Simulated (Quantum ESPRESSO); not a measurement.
Runs of Quantum ESPRESSO 7.5 on TaSeS. The structure is trigonal, space group P3m1 (No. 156). Conventional cell: a = 3.433 Å, b = 3.433 Å, c = 6.400 Å, α = 90.00°, β = 90.00°, γ = 120.00°. Ta (site symmetry 3m) is surrounded by 3 S at 2.49 Å and 3 Se at 2.62 Å. Se (site symmetry 3m) is surrounded by 3 Ta at 2.62 Å. S (site symmetry 3m) has 3 Ta at 2.49 Å as nearest neighbours. The cell comes from a database or a generator and needn't be the stable form of this composition.

```tsv
task	level	potentials or basis	cell	k mesh	cutoff (eV)	SCF threshold	form of the LDA correlation	symmetry	gap on the mesh (eV)	pressure (GPa)	largest force (eV/Å)
single point	PBEsol	GBRV 1.5 PBEsol	atoms moved at random, drawn with an rms of 0.05 Å	9 × 9 × 4	762	6e-10 Ry	-	-	none	-4.3	0.62
single point	PBEsol	GBRV 1.5 PBEsol	as given	9 × 9 × 4	762	6e-10 Ry	-	-	none	-4.4	0.42
band structure	LDA	GBRV 1.5 LDA	as given	9 × 9 × 4	762	6e-10 Ry	PZ81	-	none	(a)	0.61
band structure	r2SCAN	SG15 PBE 1.2	as given	7 × 7 × 3	1020	1e-08 Ry	-	off	none	-4.4	0.66
band structure	PBEsol	GBRV 1.5 PBEsol	as given	9 × 9 × 4	762	6e-10 Ry	-	-	none	-4.4	0.42
```

Alike in all rows: no spin polarisation; smearing fermi-dirac 0.05 eV.

Task: Fill in the values left out.

Result: (a) -6.8.

Caveats: spin-orbit coupling is left out, which moves the levels of the heavy elements (some runs); this functional lacks dispersion, which binds the layers, so the pressure and a relaxed spacing across them are unreliable (some runs); the potentials were made for another functional, which shifts forces and pressure (some runs).

A k mesh can miss the band edges, and the runs leave out spin-orbit coupling on Se, Ta.

A gap of «none» marks a metal or a gap under the smearing width.

The runs don't all hold the same shells in valence.

Wall-clock times with 3 atoms in the input: PBEsol single point (2 runs), 34 to 88 s each; PBEsol band structure, 78 s; LDA band structure, 93 s; r2SCAN band structure, 6.7 min. They ran on 2 MPI ranks of Arm Neoverse V2. This isn't a like-for-like benchmark. The hosts were shared with other jobs, which can slow a run.
